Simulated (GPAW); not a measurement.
SnTe3:

```xyz
4
Lattice="0.0000 3.8612 3.8612 3.8612 0.0000 3.8612 3.8612 3.8612 0.0000" Properties=species:S:1:pos:R:3 pbc="T T T"
Te    3.8612    3.8612    3.8612
Te    5.7918    5.7918    5.7918
Te    1.9306    1.9306    1.9306
Sn    0.0000    0.0000    0.0000
```

The cell comes from a database or a generator and needn't be the stable form of this composition.

```yaml
Program: GPAW 26.7.0
Task: relaxation of cell and atoms
Functional: PBEsol
Dispersion: D3(BJ)
Potentials_or_basis: PAW data sets generated in the run's folder for this functional
Cutoff: 600 eV
Basis: pw
k_mesh: 6 × 6 × 6
Occupations: fermi-dirac, width 0.05 eV
Spin: no spin polarisation
```

At the start: pressure -5.8 GPa; volume 28.78 Å³/atom.

Task: How do energy, volume and symmetry change on relaxing?

Result: Over 5 steps the energy falls by 64.5 meV/atom and the volume is 25.57 Å³/atom (-11.2 %); space group Fm-3m (No. 225, to 0.05 Å).

Step by step:
```
step  energy change (eV)  largest force (eV/Å)  pressure (GPa)  volume (Å³)
   1              0.0000                0.0000           -5.84       115.13
   2             -0.0444                0.0000           -5.41       113.85
   3             -0.2528                0.0000            1.12       100.61
   4             -0.2576                0.0000           -0.18       102.56
   5             -0.2579                0.0000           -0.01       102.28
```

Final structure:
```
CELL_PARAMETERS angstrom
0.00000 3.71182 3.71182
3.71182 0.00000 3.71182
3.71182 3.71182 0.00000
ATOMIC_POSITIONS crystal
Te 0.50000 0.50000 0.50000
Te 0.75000 0.75000 0.75000
Te 0.25000 0.25000 0.25000
Sn 0.00000 0.00000 0.00000
```

Caveat: the real-space grid changes only in steps as the cell moves; pairwise dispersion overbinds metals, which lowers pressure and volume.

Cost: the PBEsol+D3(BJ) cell relaxation behind this (4 atoms in its input) took 2.7 min (wall time) on one thread of Arm Neoverse V1. The host was shared with other jobs.
